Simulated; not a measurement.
# ScBe5: candidate structures

2 trial structures of ScBe5 are relaxed, then compared.

Program: an electronic-structure code. Level of theory: DFT PBE, scalar-relativistic, plane waves, PAW. These are calculated values, not measurements.

1 further run of the same task is left out (it didn't finish).

## (1) The structure to begin with

Symmetry: P6/mmm, No. 191, hexagonal system. The conventional cell has a = 4.537 Å, b = 4.537 Å, c = 3.530 Å, α = 90.00°, β = 90.00°, γ = 120.00°. Around Sc (site symmetry 6/mmm) lie 18 Be at 2.62 to 2.87 Å. Be (site symmetry -6m2) is surrounded by 6 Be at 2.20 Å. Be (site symmetry mmm) has 8 Be at 2.20 to 2.27 Å as nearest neighbours.

Coordinates:

```
Sc Be
1.0
     4.53656    0.00000    0.00000
    -2.26828    3.92878    0.00000
     0.00000    0.00000    3.53031
Sc Be
1 5
Direct
  0.00000 0.00000 0.00000
  0.33333 0.66667 0.00000
  0.66667 0.33333 0.00000
  0.50000 0.00000 0.50000
  0.50000 0.50000 0.50000
  0.00000 0.50000 0.50000
```

This is candidate A: structure listed in a database for this formula (P6/mmm, No. 191).

## (2) Probe: one point at the start (candidate A)

input.yaml reads:

```yaml
crystal:
  lattice:
    - [4.5365604917, 0.0, 0.0]
    - [-2.2682802458, 3.9287766316, 0.0]
    - [0.0, 0.0, 3.53031121]
  atoms:
    - { symbol: Sc, position: [0.0, 0.0, 0.0] }
    - { symbol: Be, position: [0.33333333, 0.66666667, 0.0] }
    - { symbol: Be, position: [0.66666667, 0.33333333, 0.0] }
    - { symbol: Be, position: [0.5, 0.0, 0.5] }
    - { symbol: Be, position: [0.5, 0.5, 0.5] }
    - { symbol: Be, position: [0.0, 0.5, 0.5] }
basis:
  ecutwfc: 420
kpoints:
  mp_grid: { grid: [6, 6, 6] }
hamiltonian:
  xc: pbe
scf:
  occupations: { method: gaussian, width: 0.1 }
  lower_state_search: "off"
output:
  forces: true
  stress: true
  eigenvalues: true
```

Command:

```console
dft run input.yaml --threads 1 --pin off --max-ram 2560MiB --backend cpu --events-out ev --progress --plain --runs-dir out
```

Output (excerpt; [...] marks lines left out):

```text
Warning: RAYON_NUM_THREADS=1 ignored (pool sized by the plan → 1); use --threads N
[...]
Pseudopotentials: kind: paw
Pseudopotential: Sc, paw, valence charge 11, recommended cutoff 420 eV (normal), Sc.paw
Pseudopotential: Be, paw, valence charge 2, recommended cutoff 420 eV (normal), Be.paw
Functional definition: PBE
[...]
Crystal: 6 atoms, lattice volume = 62.921 Å³
Basis set: ecut = 420 eV, 1241 PW (Γ), exchange–correlation on 64×64×48 points (8 copies of the dense FFT grid, shifted against one another)
Bands: 17, of which v1, the nominal top of the filled ones, is band 11 counted from 1 (10 counted from 0)
Symmetry: 24 space group operations
Space group: P6/mmm (ITA 191), of the structure as read, at distance tolerance 4.0e-5 Å
k-points: 28 of 216
[...]
SCF iter   1: F=—  HF=-2600.814783 eV  |F-HF|=—  |Δ(HF+E_count)|=         —  Δρ=4.19e-3  dr2=2.02e-2  ethr=1.77e-3  ⟨swp⟩=5.3  Hψ=2371  notcnv=0
[...]
SCF iter   6: F=-2600.809832 eV  HF=-2600.809832 eV  |F-HF|=6.19e-10  |Δ(HF+E_count)|=  7.79e-10  Δρ=1.34e-6  dr2=1.40e-9  ethr=1.05e-10  ⟨swp⟩=3.8  Hψ=1534  notcnv=0
[...]
SCF converged after 6 iterations
Free energy (F): -2600.809832 eV
[...]
E sigma→0 (E₀):  -2600.808134 eV
Entropy (-TS):   -0.003396 eV (-0.566 meV/atom)
Fermi energy:    7.941820 eV
[...]
--- Forces (eV/Å), atoms counted from 1 ---
  atom   1  Sc     0.00000000     0.00000000     0.00000000
  atom   2  Be    -0.00000000     0.00000000     0.00000000
  atom   3  Be     0.00000000    -0.00000000     0.00000000
  atom   4  Be    -0.00000000     0.00000000     0.00000000
  atom   5  Be    -0.00000000     0.00000000     0.00000000
  atom   6  Be     0.00000000    -0.00000000     0.00000000
[...]
--- Stress (GPa, compression-positive) ---
       -1.423181       0.000000       0.000000
        0.000000      -1.423181       0.000000
        0.000000       0.000000      -0.502702
  P = ⅓ Tr σ = -1.1164 GPa (-11.164 kbar)
--- Band table (eV; the first three rows and the last of 28) ---
  k-point 0: bands = ["-40.8712", "-19.5603", "-19.5603", "-19.4314", "-0.8312", "4.8445", "5.4394", "5.4394", "6.5552", "7.3595", "7.3595", "7.9770", "10.6865", "10.6865", "13.1930", "13.5076"]
[...]
```

Wall time 1.6 s (1 thread of Arm Neoverse V2, shared host); peak memory 0.32 GiB.

The probe gives pressure -1.1 GPa, largest force 0.00 eV/Å, gap on this mesh none (metal). By this gap the next run takes a mesh of 12×12×10.

## (3) Full relaxation (candidate A)

Changes to input.yaml since step 2:

```diff
@@ -15,3 +15,3 @@
 kpoints:
-  mp_grid: { grid: [6, 6, 6] }
+  mp_grid: { grid: [12, 12, 10] }
 hamiltonian:
@@ -20,3 +20,2 @@
   occupations: { method: gaussian, width: 0.1 }
-  lower_state_search: "off"
 output:
@@ -25 +24,6 @@
   eigenvalues: true
+relax:
+  adjacent_minimum: "off"
+  f_tol: 0.01
+  max_steps: 80
+  cell: { stress_tol: 0.05 }
```

Command:

```console
dft run input.yaml --threads 1 --pin off --max-ram 2560MiB --backend cpu --events-out ev --progress --plain --runs-dir out
```

Output:

```text
Warning: RAYON_NUM_THREADS=1 ignored (pool sized by the plan → 1); use --threads N
Engine: dft, aarch64-unknown-linux-gnu
Pseudopotentials: kind: paw
Pseudopotential: Sc, paw, valence charge 11, recommended cutoff 420 eV (normal), Sc.paw
Pseudopotential: Be, paw, valence charge 2, recommended cutoff 420 eV (normal), Be.paw
Functional definition: PBE
  parameter kappa = 0.804
  parameter beta = 0.06672455060314922
  exchange = pbe_x(kappa = kappa, mu = beta*pi^2/3)
  correlation = pbe_c(beta = beta)
Crystal: 6 atoms, lattice volume = 62.921 Å³
Basis set: ecut = 420 eV, 1241 PW (Γ), exchange–correlation on 64×64×48 points (8 copies of the dense FFT grid, shifted against one another)
Bands: 17, of which v1, the nominal top of the filled ones, is band 11 counted from 1 (10 counted from 0)
Symmetry: 24 space group operations
Space group: P6/mmm (ITA 191), of the structure as read, at distance tolerance 4.0e-5 Å
k-points: 114 of 1440
Non-local potential: Sc, projectors of the file, l = 0: 3, l = 1: 2, l = 2: 3, l = 3: 1
Non-local potential: Be, projectors of the file, l = 0: 2, l = 1: 2, l = 2: 1
PAW form: soft (Blöchl's): semilocal exchange-correlation on the pseudo side does not see the compensation charge
PAW one-centre angular grid: Sc, 590 points (default); XC on 64 Gauss nodes
PAW one-centre angular grid: Be, 110 points (default); XC on 64 Gauss nodes
Initial density: superposition of atomic densities (neutral atoms: chi_scale 0, normalization atom), corrected by the library's trained network
Initial wavefunctions: pseudopotential atomic-orbital guess
Functional: x = pbe(κ = 0.804, μ = 0.2195149727645171), c = pbe(β = 0.06672455060314922)
SCF iter   1: F=—  HF=-2600.783408 eV  |F-HF|=—  |Δ(HF+E_count)|=         —  Δρ=2.89e-3  dr2=1.15e-2  ethr=1.77e-3  ⟨swp⟩=5.2  Hψ=9758  notcnv=0
preconditioner: auto → none  [metal: Δε(μ)=0.022 eV  Ē_g=6.652 eV  σ=0.100 eV  W_gap=0.12  n_scr=8 (ndim 8)  ℏωp=16.9 eV  f_vac=0.000  D(μ)=1.60/eV (n_scr^D=8)  sad-step TF]
SCF iter   2: F=—  HF=-2600.781144 eV  |F-HF|=—  |Δ(HF+E_count)|=   2.26e-3  Δρ=2.11e-3  dr2=6.70e-3  ethr=5.47e-5  ⟨swp⟩=1.0  Hψ=2850  notcnv=0
SCF iter   3: F=—  HF=-2600.779729 eV  |F-HF|=—  |Δ(HF+E_count)|=   1.42e-3  Δρ=2.29e-4  dr2=4.48e-5  ethr=3.19e-5  ⟨swp⟩=2.1  Hψ=2227  notcnv=0
SCF iter   4: F=—  HF=-2600.779923 eV  |F-HF|=—  |Δ(HF+E_count)|=   1.94e-4  Δρ=5.31e-5  dr2=1.66e-6  ethr=2.13e-7  ⟨swp⟩=2.0  Hψ=2470  notcnv=0
SCF iter   5: F=—  HF=-2600.779922 eV  |F-HF|=—  |Δ(HF+E_count)|=   4.58e-7  Δρ=1.60e-5  dr2=2.77e-7  ethr=7.89e-9  ⟨swp⟩=2.0  Hψ=2492  notcnv=0
SCF iter   6: F=-2600.779922 eV  HF=-2600.779922 eV  |F-HF|=2.14e-9  |Δ(HF+E_count)|=   8.27e-8  Δρ=2.49e-6  dr2=4.05e-9  ethr=4.76e-10  ⟨swp⟩=7.1  Hψ=7382  notcnv=0
SCF 1 converged in 6 iterations: F = -2600.779922 eV  dr2 = 4.05e-9
relax step   1: F+E_penalty+E_count = -2600.77992203 eV  Δ(F+E_penalty+E_count) = +0.000e0 eV  max|allowed force component| = 4.626e-18 eV/Å  Δτ_max = 0.0000 Å  P = -1.044 GPa  Ω = 62.921 Å³  (6 SCF iters, dr2 threshold 1.00e-7 eV, accepted)
Crystal: 6 atoms, lattice volume = 62.361 Å³
Basis set: ecut = 420 eV, 1217 PW (Γ), exchange–correlation on 64×64×48 points (8 copies of the dense FFT grid, shifted against one another)
Initial density: handed on by an earlier stage of this run
Initial wavefunctions: those handed on with the density
iter 1 solved again at ethr=4.25e-6 eV; its pass at ethr=3.10e-3 eV (dr2=8.93e-4 eV) is discarded
SCF iter   1: F=—  HF=-2600.782071 eV  |F-HF|=—  |Δ(HF+E_count)|=         —  Δρ=6.85e-4  dr2=8.70e-4  ethr=4.25e-6  ⟨swp⟩=1.0  Hψ=9917  notcnv=0
preconditioner: auto → none  [metal: Δε(μ)=0.021 eV  Ē_g=6.667 eV  σ=0.100 eV  W_gap=0.12  n_scr=8 (ndim 8)  ℏωp=17.0 eV  f_vac=0.000  D(μ)=1.60/eV (n_scr^D=8)]
SCF iter   2: F=—  HF=-2600.781848 eV  |F-HF|=—  |Δ(HF+E_count)|=   2.23e-4  Δρ=1.31e-4  dr2=1.91e-5  ethr=4.14e-6  ⟨swp⟩=2.1  Hψ=2369  notcnv=0
SCF iter   3: F=—  HF=-2600.782030 eV  |F-HF|=—  |Δ(HF+E_count)|=   1.82e-4  Δρ=3.63e-5  dr2=6.74e-7  ethr=9.07e-8  ⟨swp⟩=2.2  Hψ=2414  notcnv=0
iter 4 did not close the SCF: its close was put off for the readings that it lacked (scf_convergence_deferred on its scf_iter line)
SCF iter   4: F=-2600.782029 eV  HF=-2600.782029 eV  |F-HF|=1.34e-8  |Δ(HF+E_count)|=   4.72e-7  Δρ=6.55e-6  dr2=1.83e-8  ethr=3.21e-9  ⟨swp⟩=2.4  Hψ=2646  notcnv=0
iter 5 did not close the SCF: its close was put off for the readings that it lacked (scf_convergence_deferred on its scf_iter line)
SCF iter   5: F=-2600.782029 eV  HF=-2600.782029 eV  |F-HF|=2.91e-11  |Δ(HF+E_count)|=   9.13e-9  Δρ=1.35e-6  dr2=5.10e-10  ethr=8.70e-11  ⟨swp⟩=2.0  Hψ=2680  notcnv=0
SCF iter   6: F=-2600.782029 eV  HF=-2600.782029 eV  |F-HF|=4.55e-12  |Δ(HF+E_count)|=  5.00e-11  Δρ=1.93e-7  dr2=1.04e-11  ethr=2.43e-12  ⟨swp⟩=1.0  Hψ=5421  notcnv=0
the search or the solves at the SCF's close seem to have found levels that the self-consistency loop had missed (the run counts 2). By its estimate they hold under 1e-12 electrons; where the run keeps them, the occupations were computed again with them
SCF 2 converged in 6 iterations: F = -2600.782029 eV  dr2 = 1.04e-11
relax step   2: F+E_penalty+E_count = -2600.78202915 eV  Δ(F+E_penalty+E_count) = -2.107e-3 eV  max|allowed force component| = 5.686e-18 eV/Å  Δτ_max = 0.0000 Å  P = -0.086 GPa  Ω = 62.361 Å³  energy of the carried Pulay correction = +1.227e-4 eV  (6 SCF iters, dr2 threshold 6.00e-7 eV, accepted)
Crystal: 6 atoms, lattice volume = 62.313 Å³
iter 1 solved again at ethr=4.50e-8 eV; its pass at ethr=3.10e-3 eV (dr2=9.46e-6 eV) is discarded
SCF iter   1: F=—  HF=-2600.781888 eV  |F-HF|=—  |Δ(HF+E_count)|=         —  Δρ=7.54e-5  dr2=9.34e-6  ethr=4.50e-8  ⟨swp⟩=2.0  Hψ=10756  notcnv=0
preconditioner: auto → none  [metal: Δε(μ)=0.019 eV  Ē_g=6.660 eV  σ=0.100 eV  W_gap=0.11  n_scr=8 (ndim 8)  ℏωp=17.0 eV  f_vac=0.000  D(μ)=1.62/eV (n_scr^D=8)]
SCF iter   2: F=—  HF=-2600.782069 eV  |F-HF|=—  |Δ(HF+E_count)|=   1.80e-4  Δρ=2.04e-5  dr2=3.40e-7  ethr=4.45e-8  ⟨swp⟩=2.3  Hψ=2482  notcnv=0
iter 3 did not close the SCF: its close was put off for the readings that it lacked (scf_convergence_deferred on its scf_iter line)
SCF iter   3: F=-2600.782068 eV  HF=-2600.782068 eV  |F-HF|=3.59e-9  |Δ(HF+E_count)|=   8.41e-8  Δρ=6.05e-6  dr2=1.42e-8  ethr=1.62e-9  ⟨swp⟩=1.9  Hψ=2220  notcnv=0
iter 4 did not close the SCF: its close was put off for the readings that it lacked (scf_convergence_deferred on its scf_iter line)
SCF iter   4: F=-2600.782068 eV  HF=-2600.782068 eV  |F-HF|=4.73e-11  |Δ(HF+E_count)|=   1.29e-9  Δρ=7.88e-7  dr2=2.91e-10  ethr=6.77e-11  ⟨swp⟩=2.4  Hψ=2574  notcnv=0
iter 5 did not close the SCF: its close was put off for the readings that it lacked (scf_convergence_deferred on its scf_iter line)
SCF iter   5: F=-2600.782068 eV  HF=-2600.782068 eV  |F-HF|=5.46e-12  |Δ(HF+E_count)|=  2.82e-11  Δρ=1.46e-7  dr2=1.36e-11  ethr=1.38e-12  ⟨swp⟩=2.0  Hψ=2644  notcnv=0
SCF iter   6: F=-2600.782068 eV  HF=-2600.782068 eV  |F-HF|=0.00e0  |Δ(HF+E_count)|=  1.82e-12  Δρ=2.37e-8  dr2=2.16e-13  ethr=1.00e-12  ⟨swp⟩=1.0  Hψ=4332  notcnv=0
SCF 3 converged in 6 iterations: F = -2600.782068 eV  dr2 = 2.16e-13
relax step   3: F+E_penalty+E_count = -2600.78206847 eV  Δ(F+E_penalty+E_count) = -3.932e-5 eV  max|allowed force component| = 3.469e-18 eV/Å  Δτ_max = 0.0000 Å  P = +0.001 GPa  Ω = 62.313 Å³  energy of the carried Pulay correction = +1.334e-4 eV  (6 SCF iters, dr2 threshold 1.01e-7 eV, accepted)
Initial wavefunctions: pseudopotential atomic-orbital guess (no wavefunctions were taken with the density)
iter 1 solved again at ethr=1.14e-7 eV; its pass at ethr=3.10e-3 eV (dr2=2.39e-5 eV) is discarded
SCF iter   1: F=—  HF=-2600.781762 eV  |F-HF|=—  |Δ(HF+E_count)|=         —  Δρ=1.11e-5  dr2=1.34e-8  ethr=1.14e-7  ⟨swp⟩=2.1  Hψ=13889  notcnv=0
preconditioner: auto → none  [metal: Δε(μ)=0.019 eV  Ē_g=6.659 eV  σ=0.100 eV  W_gap=0.11  n_scr=8 (ndim 8)  ℏωp=17.0 eV  f_vac=0.000  D(μ)=1.62/eV (n_scr^D=8)]
SCF iter   2: F=—  HF=-2600.781944 eV  |F-HF|=—  |Δ(HF+E_count)|=   1.82e-4  Δρ=5.61e-6  dr2=4.62e-9  ethr=6.36e-11  ⟨swp⟩=2.1  Hψ=3049  notcnv=0
SCF iter   3: F=—  HF=-2600.781944 eV  |F-HF|=—  |Δ(HF+E_count)|=   5.32e-9  Δρ=2.32e-6  dr2=4.68e-10  ethr=2.20e-11  ⟨swp⟩=1.6  Hψ=2143  notcnv=0
SCF iter   4: F=—  HF=-2600.781944 eV  |F-HF|=—  |Δ(HF+E_count)|=   1.13e-9  Δρ=9.26e-7  dr2=8.58e-11  ethr=2.23e-12  ⟨swp⟩=2.5  Hψ=2699  notcnv=0
iter 5 did not close the SCF: its close was put off for the readings that it lacked (scf_convergence_deferred on its scf_iter line)
SCF iter   5: F=-2600.781944 eV  HF=-2600.781944 eV  |F-HF|=4.55e-12  |Δ(HF+E_count)|=  1.68e-10  Δρ=2.12e-7  dr2=5.66e-12  ethr=1.00e-12  ⟨swp⟩=1.1  Hψ=2047  notcnv=0
SCF iter   6: F=-2600.781944 eV  HF=-2600.781944 eV  |F-HF|=9.09e-13  |Δ(HF+E_count)|=  7.28e-12  Δρ=6.09e-8  dr2=1.81e-12  ethr=1.00e-12  ⟨swp⟩=2.0  Hψ=5522  notcnv=0
SCF 4 converged in 6 iterations: F = -2600.781944 eV  dr2 = 1.81e-12
relax step   4: F+E_penalty+E_count = -2600.78194409 eV  Δ(F+E_penalty+E_count) = +1.244e-4 eV  max|allowed force component| = 3.951e-18 eV/Å  Δτ_max = 0.0000 Å  P = -0.000 GPa  Ω = 62.313 Å³  stress off target by 2.52e-2 GPa  SCF on the basis re-selected at this cell (its energy is not comparable with the rows above)  (6 SCF iters)
basis re-selected at this cell: Δ(F+E_penalty+E_count) = +1.244e-4 eV, ΔP = -0.002 GPa vs the last step (what re-selecting the basis moved, of the pressure what is left beyond the Pulay correction that the steps carried, after the strain that the cell walked since its last selection, with what the two solves' SCF thresholds leave and, on support functions, any second-order correction that the steps lacked; it is no measure of the basis error at this ecutwfc). This SCF's stress stands 2.52e-2 GPa from its target on what of the cell is left free (relax.cell.stress_tol is 5.00e-2 GPa) and its largest allowed force component is 3.95e-18 eV/Å (relax.f_tol is 1.00e-2 eV/Å): within both
SCF converged after 6 iterations
Free energy (F): -2600.781944 eV
Harris-Foulkes:  -2600.781944 eV  (|F-HF|=9.09e-13)
Internal energy: -2600.773864 eV  (E = F + TS)
E sigma→0 (E₀):  -2600.777904 eV
Entropy (-TS):   -0.008080 eV (-1.347 meV/atom)
Fermi energy:    8.051212 eV
--- Per-component energies (eV) ---
  E_band       = -136.013996
  E_kinetic    = 364.244166
  E_local      = -946.116066  (includes V_loc(G=0)·N_el)
  E_nonlocal   = 104.866707
  E_hartree    = 348.518562
  E_xc         = -203.101952
  E_vxc        = -233.050254  (∫ρ·V_xc dr)
  E_paw        = -1253.279930  (= ΣΔE_a)
  E_vpaw       = -122.995645  (= ΣTr[D̂ρ^β])
  E_aug_tail   = 0.000008  (compensation charges beyond the density's cutoff)
  E_ewald      = -1015.905359
  E_smearing   = -0.008080  (= −TS)
  E_closure    = -0.000000  (closes the sum)
  Σ components = -2600.781944   (vs F -2600.781944, Δ=0.00e0)
--- Forces (eV/Å), atoms counted from 1 ---
  atom   1  Sc     0.00000000    -0.00000000     0.00000000
  atom   2  Be    -0.00000000     0.00000000     0.00000000
  atom   3  Be     0.00000000    -0.00000000     0.00000000
  atom   4  Be    -0.00000000     0.00000000     0.00000000
  atom   5  Be    -0.00000000    -0.00000000     0.00000000
  atom   6  Be    -0.00000000    -0.00000000     0.00000000
  max |Σ_I F_I| component: 5.78e-19 eV/Å
--- Stress (GPa, compression-positive) ---
       -0.013290      -0.000000       0.000000
       -0.000000      -0.013290      -0.000000
        0.000000      -0.000000       0.025234
  P = ⅓ Tr σ = -0.0004 GPa (-0.004 kbar)
--- Band table (eV; the first three rows and the last of 114) ---
  k-point 0: bands = ["-40.7225", "-19.4154", "-19.4154", "-19.2849", "-0.7775", "4.9063", "5.5171", "5.5171", "6.6402", "7.4460", "7.4460", "8.0779", "10.8263", "10.8263", "13.3487", "13.6763", "13.6763"]
  k-point 1: bands = ["-40.7218", "-19.4141", "-19.4141", "-19.2953", "-0.6803", "4.9279", "5.5536", "5.5536", "5.9599", "7.4129", "7.4129", "8.6037", "10.8971", "10.8971", "13.3964", "13.6358", "13.6358"]
  k-point 2: bands = ["-40.7198", "-19.4108", "-19.4108", "-19.3224", "-0.3913", "4.8000", "4.9867", "5.6534", "5.6534", "7.3260", "7.3260", "9.4499", "11.1098", "11.1098", "12.7723", "13.3289", "13.3289"]
  k-point 113: bands = ["-40.7141", "-19.4132", "-19.4132", "-19.3910", "2.9178", "2.9178", "3.8382", "3.8382", "5.3270", "5.8656", "9.2507", "9.2507", "9.8861", "9.8861", "12.2275", "14.3475", "14.3475"]
--- Relaxed structure (3 steps of the walk, 3 accepted, 1 SCFs on fresh bases) ---
  F+E_penalty+E_count = -2600.78194409 eV   max|allowed force component| = 3.951e-18 eV/Å   (the final SCF, on the basis selected at the relaxed cell)
  cell:  # Å, volume = 62.3128 Å³
    - [4.523189776710569, -2.8782470297099867e-11, 0.0]
    - [-2.2615948883303583, 3.917197252783807, 0.0]
    - [0.0, 0.0, 3.5168763261224343]
  atoms:
    - { symbol: Sc, position: [-5.337900673445444e-36, -3.072330032467672e-35, 0.0] }
    - { symbol: Be, position: [0.33333333333333326, 0.6666666666666665, 0.0] }
    - { symbol: Be, position: [0.6666666666666665, 0.33333333333333326, 0.0] }
    - { symbol: Be, position: [0.49999999999999994, 8.077935669463161e-28, 0.5] }
    - { symbol: Be, position: [0.5, 0.49999999999999994, 0.5] }
    - { symbol: Be, position: [0.0, 0.5, 0.5] }
```

Run time: 27 s. Hardware: 1 thread of Arm Neoverse V2, shared host; peak memory 0.41 GiB.

The steps of the relaxation:

| step | energy from step 1 (eV/cell) | largest force component (eV/Å) | pressure (GPa) | volume (Å³) |
| --- | --- | --- | --- | --- |
| 1 | 0.0000 | 0.0000 | -1.04 | 62.92 |
| 2 | -0.0021 | 0.0000 | -0.09 | 62.36 |
| 3 | -0.0021 | 0.0000 | 0.00 | 62.31 |
| 4 | -0.0020 | 0.0000 | 0.00 | 62.31 |

Step 1 is the start. Step 4 repeats the geometry before it on a plane-wave basis chosen anew for that cell, so its energy need not be comparable with the rows above.

|  | before | after | change |
| --- | --- | --- | --- |
| a (Å) | 4.537 | 4.523 | -0.3 % |
| b (Å) | 4.537 | 4.523 | -0.3 % |
| c (Å) | 3.530 | 3.517 | -0.4 % |
| volume (Å³/atom) | 10.49 | 10.39 | -1.0 % |
| shortest distance (Å) | 2.198 | 2.190 | -0.4 % |
| space group (0.01 Å) | P6/mmm | P6/mmm | same |

The run keeps the 24 symmetry operations of the start, so it could not have lowered the symmetry.

## (4) Candidate B: Be5Au type (F-43m, No. 216)

It takes space group F-43m (No. 216, cubic). The conventional cell has a = 6.280 Å, b = 6.280 Å, c = 6.280 Å, α = 90.00°, β = 90.00°, γ = 90.00°. Sc (site symmetry -43m) has 16 Be at 2.60 to 2.72 Å as nearest neighbours. Be (site symmetry 3m) is surrounded by 6 Be at 2.22 Å. Be (site symmetry -43m) has 12 Be at 2.60 Å and 4 Sc at 2.72 Å as nearest neighbours.

```cif
data_structure
_symmetry_space_group_name_H-M 'P 1'
_symmetry_Int_Tables_number 1
_cell_length_a 4.4405
_cell_length_b 4.4405
_cell_length_c 4.4405
_cell_angle_alpha 60.000
_cell_angle_beta 60.000
_cell_angle_gamma 60.000
_cell_volume 61.91
loop_
_atom_site_label
_atom_site_type_symbol
_atom_site_fract_x
_atom_site_fract_y
_atom_site_fract_z
_atom_site_occupancy
Sc1 Sc 0.00000 0.00000 0.00000 1
Be1 Be 0.37500 0.87500 0.37500 1
Be2 Be 0.37500 0.37500 0.87500 1
Be3 Be 0.37500 0.37500 0.37500 1
Be4 Be 0.87500 0.37500 0.37500 1
Be5 Be 0.75000 0.75000 0.75000 1
```

## (5) Probe: one point at the start (candidate B)

input.yaml reads:

```yaml
crystal:
  lattice:
    - [0.0, 3.1399230465, 3.1399230465]
    - [3.1399230465, 0.0, 3.1399230465]
    - [3.1399230465, 3.1399230465, 0.0]
  atoms:
    - { symbol: Sc, position: [0.0, 0.0, 0.0] }
    - { symbol: Be, position: [0.375, 0.875, 0.375] }
    - { symbol: Be, position: [0.375, 0.375, 0.875] }
    - { symbol: Be, position: [0.375, 0.375, 0.375] }
    - { symbol: Be, position: [0.875, 0.375, 0.375] }
    - { symbol: Be, position: [0.75, 0.75, 0.75] }
basis:
  ecutwfc: 420
kpoints:
  mp_grid: { grid: [6, 6, 6] }
hamiltonian:
  xc: pbe
scf:
  occupations: { method: gaussian, width: 0.1 }
  lower_state_search: "off"
output:
  forces: true
  stress: true
  eigenvalues: true
```

Command:

```console
dft run input.yaml --threads 1 --pin off --max-ram 2560MiB --backend cpu --events-out ev --progress --plain --runs-dir out
```

Output (excerpt; [...] marks lines left out):

```text
[...]
SCF converged after 6 iterations
Free energy (F): -2599.044560 eV
[...]
E sigma→0 (E₀):  -2599.037697 eV
Entropy (-TS):   -0.013726 eV (-2.288 meV/atom)
Fermi energy:    8.511028 eV
[...]
--- Forces (eV/Å), atoms counted from 1 ---
  atom   1  Sc    -0.00000000     0.00000000     0.00000000
  atom   2  Be     0.06744293    -0.06744293     0.06744293
  atom   3  Be     0.06744293     0.06744293    -0.06744293
  atom   4  Be    -0.06744293    -0.06744293    -0.06744293
  atom   5  Be    -0.06744293     0.06744293     0.06744293
  atom   6  Be     0.00000000     0.00000000     0.00000000
[...]
--- Stress (GPa, compression-positive) ---
        3.862789       0.000000      -0.000000
       -0.000000       3.862789       0.000000
       -0.000000       0.000000       3.862789
  P = ⅓ Tr σ = 3.8628 GPa (38.628 kbar)
--- Band table (eV; the first three rows and the last of 16) ---
  k-point 0: bands = ["-40.0778", "-18.8031", "-18.8031", "-18.8031", "-0.6023", "5.5480", "5.9590", "5.9590", "5.9590", "7.9495", "7.9495", "10.0854", "10.0854", "10.0854", "11.2414"]
[...]
```

It took 1.6 s on 1 thread of Arm Neoverse V2, shared host; peak memory 0.31 GiB.

The probe gives pressure 3.9 GPa, largest force 0.12 eV/Å, gap on this mesh none (metal). By this gap the next run takes a mesh of 10×10×10.

(Continued in part 2 of 2.)
